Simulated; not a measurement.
# CH₅BOS: one molecule under many settings, part 2 of 2

Gaussian basis; the settings change from run to run. Earlier steps stand in the parts before.

**7. wB97X-V/def2-SVPD**

Options: relativity set to scalar, high accuracy.

File in.yaml:

```yaml
crystal:
  periodic: [false, false, false]
  atoms:
    - {symbol: C, position_ang: [-0.403783, 1.164550, -1.075155]}
    - {symbol: S, position_ang: [0.703413, 0.901518, 0.331822]}
    - {symbol: B, position_ang: [0.344539, -0.794794, 0.786457]}
    - {symbol: O, position_ang: [1.020068, -1.327190, 1.834662]}
    - {symbol: H, position_ang: [-0.981026, 0.262810, -1.273147]}
    - {symbol: H, position_ang: [-1.081917, 1.986891, -0.850434]}
    - {symbol: H, position_ang: [0.186259, 1.417717, -1.955134]}
    - {symbol: H, position_ang: [-0.472556, -1.421684, 0.168153]}
    - {symbol: H, position_ang: [0.773502, -2.236017, 2.015776]}
basis:
  gaussian: {orbitals: def2-SVPD}
hamiltonian: {xc: {name: wB97X-V}, pseudopotentials: {relativity: scalar}}
accuracy: high
```

Run with:

```console
> dft run in.yaml --threads 2 --pin off --events-out ev --progress --plain --max-ram 4352MiB
```

What it wrote, cut to the lines that bear on the results:

```text
Functional definition: wB97X-V
  name "wB97X-V"
  cite "Mardirossian & Head-Gordon, Phys. Chem. Chem. Phys. 16, 9904 (2014) doi:10.1039/C3CP54374A"
  cite "Becke, J. Chem. Phys. 107, 8554 (1997) doi:10.1063/1.475007"
  cite "Vydrov & Van Voorhis, J. Chem. Phys. 133, 244103 (2010) doi:10.1063/1.3521275"
[...]
      + integral(e_c_pw_opposite_spin*poly(b97_u_opposite, cos0, cos1)) + vv10(b, c)
2585 factors; integrals over basis functions are off by at most 3.8e-9 eV
533 factors; integrals over basis functions are off by at most 1.6e-9 eV
[...]
mean field -14698.63900058 eV, -540.1650201759 hartree, gradient 3.7e-8 eV, S^2 0.000000; 0 other end points of the search recorded, 0 dependent functions left out
reference -14698.63900033 eV, -540.1650201667 hartree; 20, 20 occupied and 110, 110 virtual orbitals, 2585 factors
Total energy: -14698.63900033 eV, -540.1650201667 hartree
Relativity: scalar
```

It took 34 s on 2 threads of Arm Neoverse V2, shared host; peak memory 0.77 GiB.

**8. B97/cc-pVTZ**

This run has a grid of angular degree 11.

in.yaml, as its differences from that of step 7:

```diff
@@ -13,4 +13,4 @@
 basis:
-  gaussian: {orbitals: def2-SVPD}
-hamiltonian: {xc: {name: wB97X-V}, pseudopotentials: {relativity: scalar}}
-accuracy: high
+  gaussian: {orbitals: cc-pVTZ, final_grid: {core_spheres: 5, valence_spheres: 4, degree: 11}}
+hamiltonian: {xc: {name: B97}}
+output: {forces: true}
```

Launched as before.

What it wrote, cut to the lines that bear on the results:

```text
Functional definition: B97
  name "B97"
  cite "Becke, J. Chem. Phys. 107, 8554 (1997) doi:10.1063/1.475007"
[...]
      + integral(e_c_pw_opposite_spin*poly(b97_u_opposite, cos0, cos1, cos2))
1127 factors; their error is unknown
[...]
mean field -14678.57571324 eV, -539.4277079656 hartree, gradient 3.1e-5 eV, S^2 0.000000; 0 other end points of the search recorded, 0 dependent functions left out
[...]
reference -14678.57572589 eV, -539.4277084305 hartree; 20, 20 occupied and 174, 174 virtual orbitals, 1127 factors
Total energy: -14678.57572589 eV, -539.4277084305 hartree
Atom 0 at    -0.403783     1.164550    -1.075155 Å, force    -0.364615     0.129545    -0.488172 eV/Å
Atom 1 at     0.703413     0.901518     0.331822 Å, force     0.334354     0.208078     0.277279 eV/Å
Atom 2 at     0.344539    -0.794794     0.786457 Å, force    -0.226835    -0.243775    -0.135953 eV/Å
Atom 3 at     1.020068    -1.327190     1.834662 Å, force     0.146355    -0.098559     0.218732 eV/Å
Atom 4 at    -0.981026     0.262810    -1.273147 Å, force     0.033864    -0.004260     0.042000 eV/Å
Atom 5 at    -1.081917     1.986891    -0.850434 Å, force     0.002692     0.005456     0.032225 eV/Å
Atom 6 at     0.186259     1.417717    -1.955134 Å, force     0.030618    -0.005778     0.008181 eV/Å
Atom 7 at    -0.472556    -1.421684     0.168153 Å, force     0.067774     0.028590     0.063269 eV/Å
Atom 8 at     0.773502    -2.236017     2.015776 Å, force    -0.024207    -0.019299    -0.017561 eV/Å
Dipole moment:    -0.290449    -0.289866    -0.185659 e Å
```

Wall time 2.5 s (2 threads of Arm Neoverse V2, shared host).

Largest force 0.623 eV/Å, dipole 2.16 D.

**9. B97M-V/def2-SVPD**

This run has unrestricted orbitals, a point charge of 1.00 e beside it.

in.yaml, as its differences from that of step 8:

```diff
@@ -13,4 +13,5 @@
 basis:
-  gaussian: {orbitals: cc-pVTZ, final_grid: {core_spheres: 5, valence_spheres: 4, degree: 11}}
-hamiltonian: {xc: {name: B97}}
+  gaussian: {orbitals: def2-SVPD, point_charges: [{charge: 1.00, position_ang: [4.678, 0.039, -0.312]}]}
+magnetization: {spin_polarized: true, initial_magnetization: 0}
+hamiltonian: {xc: {name: B97M-V}}
 output: {forces: true}
```

The command is unchanged.

What it wrote, cut to the lines that bear on the results:

```text
Functional definition: B97M-V
  name "B97M-V"
  cite "Mardirossian & Head-Gordon, J. Chem. Phys. 142, 074111 (2015) doi:10.1063/1.4907719"
  cite "Becke, J. Chem. Phys. 107, 8554 (1997) doi:10.1063/1.475007"
  cite "Vydrov & Van Voorhis, J. Chem. Phys. 133, 244103 (2010) doi:10.1063/1.3521275"
  # Of w^i u^j: cxij and so on, Table III.
[...]
  gx(w, u) = cx00 + cx01*u + cx02*u^2 + (cx10 + cx11*u)*w
  gss(w, u) = css00 + css02*u^2 + css10*w + (css32*w^3 + css42*w^4)*u^2
  gos(w, u) = cos00 + cos01*u + cos03*u^3 + cos10*w + cos32*w^3*u^2
[...]
      + integral(e_c_pw_mod_opposite_spin*gos(b97_w_opposite, b97_u_opposite)) + vv10(b, c)
1103 factors; their error is unknown
[...]
mean field -14670.50422550 eV, -539.1310862622 hartree, gradient 8.4e-6 eV, S^2 0.000000; 0 other end points of the search recorded, 0 dependent functions left out
[...]
Total energy: -14670.50430663 eV, -539.1310892438 hartree
Atom 0 at    -0.403783     1.164550    -1.075155 Å, force     0.045966     0.052866    -0.115143 eV/Å
Atom 1 at     0.703413     0.901518     0.331822 Å, force     0.366824     0.142774     0.020790 eV/Å
Atom 2 at     0.344539    -0.794794     0.786457 Å, force    -0.133063    -0.331414     0.207165 eV/Å
Atom 3 at     1.020068    -1.327190     1.834662 Å, force     0.143560    -0.013764    -0.180822 eV/Å
Atom 4 at    -0.981026     0.262810    -1.273147 Å, force    -0.052233    -0.052336    -0.018585 eV/Å
Atom 5 at    -1.081917     1.986891    -0.850434 Å, force    -0.034109     0.048064     0.026621 eV/Å
Atom 6 at     0.186259     1.417717    -1.955134 Å, force    -0.020707     0.039002    -0.093422 eV/Å
Atom 7 at    -0.472556    -1.421684     0.168153 Å, force    -0.018243     0.022108    -0.026824 eV/Å
Atom 8 at     0.773502    -2.236017     2.015776 Å, force    -0.023819     0.031646     0.095872 eV/Å
Dipole moment:    -0.641306    -0.272311    -0.173668 e Å
```

Run time: 12 s. Hardware: 2 threads of Arm Neoverse V2, shared host.

Largest force 0.413 eV/Å, dipole 3.45 D, ⟨S²⟩ 0.000.

**10. r2SCAN0/aug-cc-pVTZ**

Set apart from the defaults: coordinates scaled by 1.05, density fitting with def2-universal-jkfit, D3(BJ) dispersion, high accuracy.

File in.yaml:

```yaml
crystal:
  periodic: [false, false, false]
  atoms:
    - {symbol: C, position_ang: [-0.423973, 1.222778, -1.128913]}
    - {symbol: S, position_ang: [0.738583, 0.946594, 0.348413]}
    - {symbol: B, position_ang: [0.361766, -0.834533, 0.825780]}
    - {symbol: O, position_ang: [1.071071, -1.393549, 1.926395]}
    - {symbol: H, position_ang: [-1.030077, 0.275950, -1.336804]}
    - {symbol: H, position_ang: [-1.136013, 2.086236, -0.892956]}
    - {symbol: H, position_ang: [0.195572, 1.488602, -2.052891]}
    - {symbol: H, position_ang: [-0.496183, -1.492769, 0.176561]}
    - {symbol: H, position_ang: [0.812177, -2.347818, 2.116565]}
basis:
  gaussian: {orbitals: aug-cc-pVTZ, fitting: {mean_field: def2-universal-jkfit}}
hamiltonian: {xc: {name: r2SCAN0}, dispersion: d3bj}
accuracy: high
output: {forces: true}
```

Launched as before.

What it wrote, cut to the lines that bear on the results:

```text
Warning: the engine holds no damping parameters fitted to this dispersion correction and functional, so the run takes those fitted to r2scan0 beside the three-body term, which d3bj leaves out (hamiltonian.dispersion, under Limitations)
Functional definition: r2SCAN0
  name "r2SCAN0"
  cite "Bursch, Neugebauer, Ehlert & Grimme, J. Chem. Phys. 156, 134105 (2022) doi:10.1063/5.0086040"
  cite "Furness, Kaplan, Ning, Perdew & Sun, J. Phys. Chem. Lett. 11, 8208 (2020) doi:10.1021/acs.jpclett.0c02405"
  cite "Furness, Kaplan, Ning, Perdew & Sun, J. Phys. Chem. Lett. 11, 9248 (2020) doi:10.1021/acs.jpclett.0c03077"
  parent r2scan
[...]
445 factors; integrals over basis functions are off by at most 1.0e0 eV
[...]
mean field -14677.23876343 eV, -539.3785759665 hartree, gradient 2.0e-8 eV, S^2 0.000000; 0 other end points of the search recorded, 0 dependent functions left out
[...]
reference -14677.23876493 eV, -539.3785760216 hartree; 20, 20 occupied and 283, 283 virtual orbitals, 445 factors
Total energy: -14677.28828104 eV, -539.3803957049 hartree
Atom 0 at    -0.423973     1.222778    -1.128913 Å, force    -0.342994    -0.010109    -0.388698 eV/Å
Atom 1 at     0.738583     0.946594     0.348413 Å, force    -1.145619    -1.354654    -0.624065 eV/Å
Atom 2 at     0.361766    -0.834533     0.825780 Å, force     0.542162    -0.367823     0.810774 eV/Å
Atom 3 at     1.071071    -1.393549     1.926395 Å, force    -1.812663    -0.973354    -1.585506 eV/Å
Atom 4 at    -1.030077     0.275950    -1.336804 Å, force     0.994912     1.459976     0.389732 eV/Å
Atom 5 at    -1.136013     2.086236    -0.892956 Å, force     1.177187    -1.373532    -0.272105 eV/Å
Atom 6 at     0.195572     1.488602    -2.052891 Å, force    -0.894799    -0.443618     1.532521 eV/Å
Atom 7 at    -0.496183    -1.492769     0.176561 Å, force     0.970859     0.738617     0.737894 eV/Å
Atom 8 at     0.812177    -2.347818     2.116565 Å, force     0.510954     2.324498    -0.600547 eV/Å
Dipole moment:    -0.331667    -0.294336    -0.230743 e Å
```

It took 18 s on 2 threads of Arm Neoverse V2, shared host; peak memory 0.53 GiB.

Largest force 2.597 eV/Å, dipole 2.40 D.

**11. All runs side by side**

| level | charge | multiplicity | geometry | functions | energy (eV) | time |
| --- | --- | --- | --- | --- | --- | --- |
| HSE06/6-31G | 0 | 1 | relaxed | 50 | -14668.003 | 0.75 s |
| CAM-B3LYP/cc-pVTZ-DK | 0 | 1 | relaxed, point charge | 194 | -14712.512 | 6 s |
| B3LYP5/def2-mTZVP | 0 | 1 | shaken | 99 | -14673.680 | 0.9 s |
| revPBE0/cc-pVTZ | -1 | 2 | relaxed | 194 | -14676.003 | 24 s |
| B3LYP/cc-pVDZ | 0 | 1 | scaled | 85 | -14677.934 | 1.4 s |
| wB97X-V/def2-SVPD | 0 | 1 | relaxed | 130 | -14698.639 | 34 s |
| B97/cc-pVTZ | 0 | 1 | relaxed | 194 | -14678.576 | 2.5 s |
| B97M-V/def2-SVPD | 0 | 1 | relaxed, point charge | 130 | -14670.504 | 12 s |
| r2SCAN0/aug-cc-pVTZ | 0 | 1 | scaled | 303 | -14677.288 | 18 s |

**12. Summary of results**

What follows sums up all 2 parts.

```
                                         quantity                    value
                                             runs                        9
                                         quickest      HSE06/6-31G, 0.75 s
                                          slowest  wB97X-V/def2-SVPD, 34 s
spread of total energies, same state and geometry                  30.6 eV
```

In words: wB97X-V/def2-SVPD took 45 times as long as HSE06/6-31G. The jobs differ in tasks and options as well as level. The totals spread over 31 eV; they can't be compared across methods or bases. Some of these runs are scalar-relativistic and others not, which shifts the totals of all-electron atoms past neon by eV; core potentials, where a basis has them, take the core out of the total altogether. At the PBE0-D4/def2-TZVP geometry and in the same state, runs without warnings or point charges leave forces up to 0.62 eV/Å (B97/cc-pVTZ), against 4.0 eV/Å where the atoms were moved.
